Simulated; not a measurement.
# C₃H₇ClGeO: single points with varied inputs, part 2 of 2

Gaussian basis; the settings change from run to run. Earlier steps stand in the parts before.

**8. SVWN5/ANO-RCC-VTZP**

Set apart from the defaults: high accuracy.

The input, in.yaml:

```yaml
crystal:
  periodic: [false, false, false]
  atoms:
    - {symbol: C, position_ang: [-1.204338, -0.859560, -0.319383]}
    - {symbol: C, position_ang: [0.169390, -0.232698, -0.204895]}
    - {symbol: C, position_ang: [0.872435, -0.607616, 1.082867]}
    - {symbol: O, position_ang: [0.027147, 1.183506, -0.248686]}
    - {symbol: Ge, position_ang: [0.788357, 2.118357, -1.552262]}
    - {symbol: Cl, position_ang: [0.097276, 4.081533, -0.880237]}
    - {symbol: H, position_ang: [-1.840090, -0.516957, 0.500332]}
    - {symbol: H, position_ang: [-1.681078, -0.579384, -1.260854]}
    - {symbol: H, position_ang: [-1.136541, -1.949127, -0.277053]}
    - {symbol: H, position_ang: [0.784599, -0.573603, -1.054791]}
    - {symbol: H, position_ang: [1.862243, -0.149358, 1.131829]}
    - {symbol: H, position_ang: [0.989085, -1.691273, 1.157957]}
    - {symbol: H, position_ang: [0.291917, -0.258520, 1.939974]}
basis:
  gaussian: {orbitals: ANO-RCC-VTZP}
hamiltonian: {xc: {name: SVWN5}}
accuracy: high
```

The run is started by

```sh
$ dft run in.yaml --threads 4 --pin off --events-out ev --progress --plain --max-ram 11315MiB
```

Standard output:

```text
Functional definition: SVWN5
  name "SVWN5"
  cite "Dirac, Proc. Camb. Phil. Soc. 26, 376 (1930) doi:10.1017/S0305004100016108"
  cite "Slater, Phys. Rev. 81, 385 (1951) doi:10.1103/PhysRev.81.385"
  cite "Vosko, Wilk & Nusair, Can. J. Phys. 58, 1200 (1980) doi:10.1139/p80-159"
  exchange = slater_x
  correlation = vwn5_c
5611 factors; integrals over basis functions are off by at most 4.5e-9 eV
mean field evaluation 1: about -74759.2744 eV, gradient 9.4e1 eV
mean field evaluation 2: about -74614.0857 eV, gradient 2.5e2 eV
mean field evaluation 4: about -74777.0502 eV, gradient 2.9e1 eV
mean field evaluation 8: about -74778.4679 eV, gradient 4.9e-1 eV
mean field evaluation 16: about -74778.4675 eV, gradient 2.5e-4 eV
mean field -74778.46752430 eV, -2748.0579948521 hartree, gradient 4.7e-8 eV, S^2 0.000000; 0 other end points of the search recorded, 0 dependent functions left out
reference -74778.46753208 eV, -2748.0579951380 hartree; 41, 41 occupied and 254, 254 virtual orbitals, 5611 factors
Total energy: -74778.46753208 eV, -2748.0579951380 hartree
Relativity: scalar
```

Wall time 68 s (4 threads of AMD EPYC 9R14, shared host); peak memory 3.3 GiB.

**9. wB97M-V/cc-pVTZ-DK**

Options: charge +1, multiplicity 2, restricted open-shell orbitals.

Edit in.yaml of step 8 so:

```diff
@@ -17,4 +17,5 @@
 basis:
-  gaussian: {orbitals: ANO-RCC-VTZP}
-hamiltonian: {xc: {name: SVWN5}}
-accuracy: high
+  gaussian: {orbitals: cc-pVTZ-DK}
+total_charge: 1
+magnetization: {spin_polarized: false, initial_magnetization: 1}
+hamiltonian: {xc: {name: wB97M-V}}
```

Launched as before.

Standard output:

```text
Functional definition: wB97M-V
  name "wB97M-V"
  cite "Mardirossian & Head-Gordon, J. Chem. Phys. 144, 214110 (2016) doi:10.1063/1.4952647"
  cite "Becke, J. Chem. Phys. 107, 8554 (1997) doi:10.1063/1.475007"
  cite "Vydrov & Van Voorhis, J. Chem. Phys. 133, 244103 (2010) doi:10.1063/1.3521275"
  # Of w^i u^j: cxij and so on, Table III.
  parameter omega = 0.3/bohr
  parameter cx = 0.15
  parameter cx01 = 1.007
  parameter cx10 = 0.259
  parameter css00 = 0.443
  parameter css04 = -1.437
  parameter css10 = -4.535
  parameter css20 = -3.390
  parameter css43 = 4.278
  parameter cos00 = 1.000
  parameter cos10 = 1.358
  parameter cos20 = 2.924
  parameter cos21 = -8.812
  parameter cos60 = -1.390
  parameter cos61 = 9.142
  parameter b = 6.0
  parameter c = 0.01
  gx(w, u) = 1 - cx + cx01*u + cx10*w
  gss(w, u) = css00 + css04*u^4 + css10*w + css20*w^2 + css43*w^4*u^3
  gos(w, u) = cos00 + cos10*w + (cos20 + cos21*u)*w^2 + (cos60 + cos61*u)*w^6
  exchange = spin_sum(e_x_unif_sr(omega)*gx(b97_w, b97_u_x)) + cx*exact_x_sr(omega) + exact_x_lr(omega)
  correlation = spin_sum(e_c_pw_mod_same_spin*gss(b97_w, b97_u_same))
      + integral(e_c_pw_mod_opposite_spin*gos(b97_w_opposite, b97_u_opposite)) + vv10(b, c)
1772 factors; their error is unknown
401 factors; integrals over basis functions are off by at most 3.5e-5 eV
mean field evaluation 1: about -74919.5950 eV, gradient 8.1e1 eV
mean field evaluation 2: about -74872.4871 eV, gradient 1.6e2 eV
mean field evaluation 4: about -74934.1833 eV, gradient 8.8e0 eV
mean field evaluation 8: about -74934.4260 eV, gradient 7.0e-1 eV
mean field evaluation 16: about -74934.6196 eV, gradient 6.9e-3 eV
mean field evaluation 32: about -74934.6196 eV, gradient 3.1e-4 eV
mean field evaluation 64: about -74933.0267 eV, gradient 7.1e0 eV
mean field -74934.61956890 eV, -2753.7964766478 hartree, gradient 1.0e-5 eV, S^2 0.750000; 6 other end points of the search recorded, 0 dependent functions left out
reference -74934.61962315 eV, -2753.7964786412 hartree; 41, 40 occupied and 254, 255 virtual orbitals, 1772 factors
Total energy: -74934.61962315 eV, -2753.7964786412 hartree
Relativity: scalar
```

Wall time 70 s (4 threads of AMD EPYC 9R14, shared host); peak memory 2.6 GiB.

**10. r2SCAN50/def2-SVPD**

Set apart from the defaults: unrestricted orbitals, D3(BJ) dispersion, the search for lower states set to full.

Edit in.yaml of step 9 so:

```diff
@@ -17,5 +17,5 @@
 basis:
-  gaussian: {orbitals: cc-pVTZ-DK}
-total_charge: 1
-magnetization: {spin_polarized: false, initial_magnetization: 1}
-hamiltonian: {xc: {name: wB97M-V}}
+  gaussian: {orbitals: def2-SVPD}
+magnetization: {spin_polarized: true, initial_magnetization: 0}
+hamiltonian: {xc: {name: r2SCAN50}, dispersion: d3bj}
+scf: {lower_state_search: full}
```

Launched as before.

Standard output:

```text
Warning: the engine holds no damping parameters fitted to this dispersion correction and functional, so the run takes those fitted to r2scan50 beside the three-body term, which d3bj leaves out (hamiltonian.dispersion, under Limitations)
Functional definition: r2SCAN50
  name "r2SCAN50"
  cite "Bursch, Neugebauer, Ehlert & Grimme, J. Chem. Phys. 156, 134105 (2022) doi:10.1063/5.0086040"
  cite "Furness, Kaplan, Ning, Perdew & Sun, J. Phys. Chem. Lett. 11, 8208 (2020) doi:10.1021/acs.jpclett.0c02405"
  cite "Furness, Kaplan, Ning, Perdew & Sun, J. Phys. Chem. Lett. 11, 9248 (2020) doi:10.1021/acs.jpclett.0c03077"
  parent r2scan
  parameter a = 0.5
  parameter k0 = 0.174
  parameter k1 = 0.065
  parameter a1 = 4.9479
  exchange = (1 - a)*r2scan_x(k0 = k0, k1 = k1, a1 = a1) + a*exact_x
  correlation = r2scan_c
2018 factors; their error is unknown
mean field evaluation 1: about -74287.4856 eV, gradient 3.7e1 eV
mean field evaluation 2: about -74282.2983 eV, gradient 5.3e1 eV
mean field evaluation 4: about -74293.7422 eV, gradient 1.9e0 eV
mean field evaluation 8: about -74293.7598 eV, gradient 4.0e-2 eV
mean field evaluation 16: about -74294.3129 eV, gradient 6.1e-5 eV
mean field -74294.31288584 eV, -2730.2656400608 hartree, gradient 6.1e-5 eV, S^2 0.000000; 1 other end points of the search recorded, 0 dependent functions left out
reference -74294.31289972 eV, -2730.2656405708 hartree; 41, 41 occupied and 163, 163 virtual orbitals, 2018 factors
Total energy: -74294.43291433 eV, -2730.2700510264 hartree
```

Run time: 11 s. Hardware: 4 threads of AMD EPYC 9R14, shared host; peak memory 1.1 GiB.

⟨S²⟩ 0.000.

**11. All runs side by side**

| level | charge | multiplicity | geometry | functions | energy (eV) | time |
| --- | --- | --- | --- | --- | --- | --- |
| RPBE/def2-TZVP | 0 | 1 | relaxed, point charge | 251 | -74313.609 | 1.6 s |
| r2SCAN0/x2c-TZVPPall | 0 | 1 | relaxed | 312 | -74946.243 | 24 s |
| PBE/def2-SVP | 1 | 2 | scaled | 141 | -74269.751 | 4.1 s |
| PBE0/aug-cc-pVDZ | 1 | 2 | shaken | 218 | -74287.386 | 9.5 s |
| B3LYP/aug-cc-pVDZ | 0 | 3 | relaxed | 218 | -74314.242 | 9.5 s |
| HF/aug-cc-pVTZ | 1 | 2 | shaken, point charge | 454 | -74209.979 | 2 min |
| SVWN5/ANO-RCC-VTZP | 0 | 1 | relaxed | 295 | -74778.468 | 68 s |
| wB97M-V/cc-pVTZ-DK | 1 | 2 | relaxed | 295 | -74934.620 | 70 s |
| r2SCAN50/def2-SVPD | 0 | 1 | relaxed | 204 | -74294.433 | 11 s |

**12. What came out**

The summary covers parts 1 to 2.

| quantity | value |
| --- | --- |
| runs | 9 |
| quickest | RPBE/def2-TZVP, 1.6 s |
| slowest | HF/aug-cc-pVTZ, 2 min |
| spread of total energies, same state and geometry | 651.8 eV |

Run time spans a factor of 72, from RPBE/def2-TZVP to HF/aug-cc-pVTZ. The jobs differ in tasks and options as well as level. Total energies at one charge and spin differ by 652 eV between levels, so only differences within one level mean anything. Some of these runs are scalar-relativistic and others not, which shifts the totals of all-electron atoms past neon by several eV an atom and more; core potentials, where a basis has them, take the core out of the total altogether.
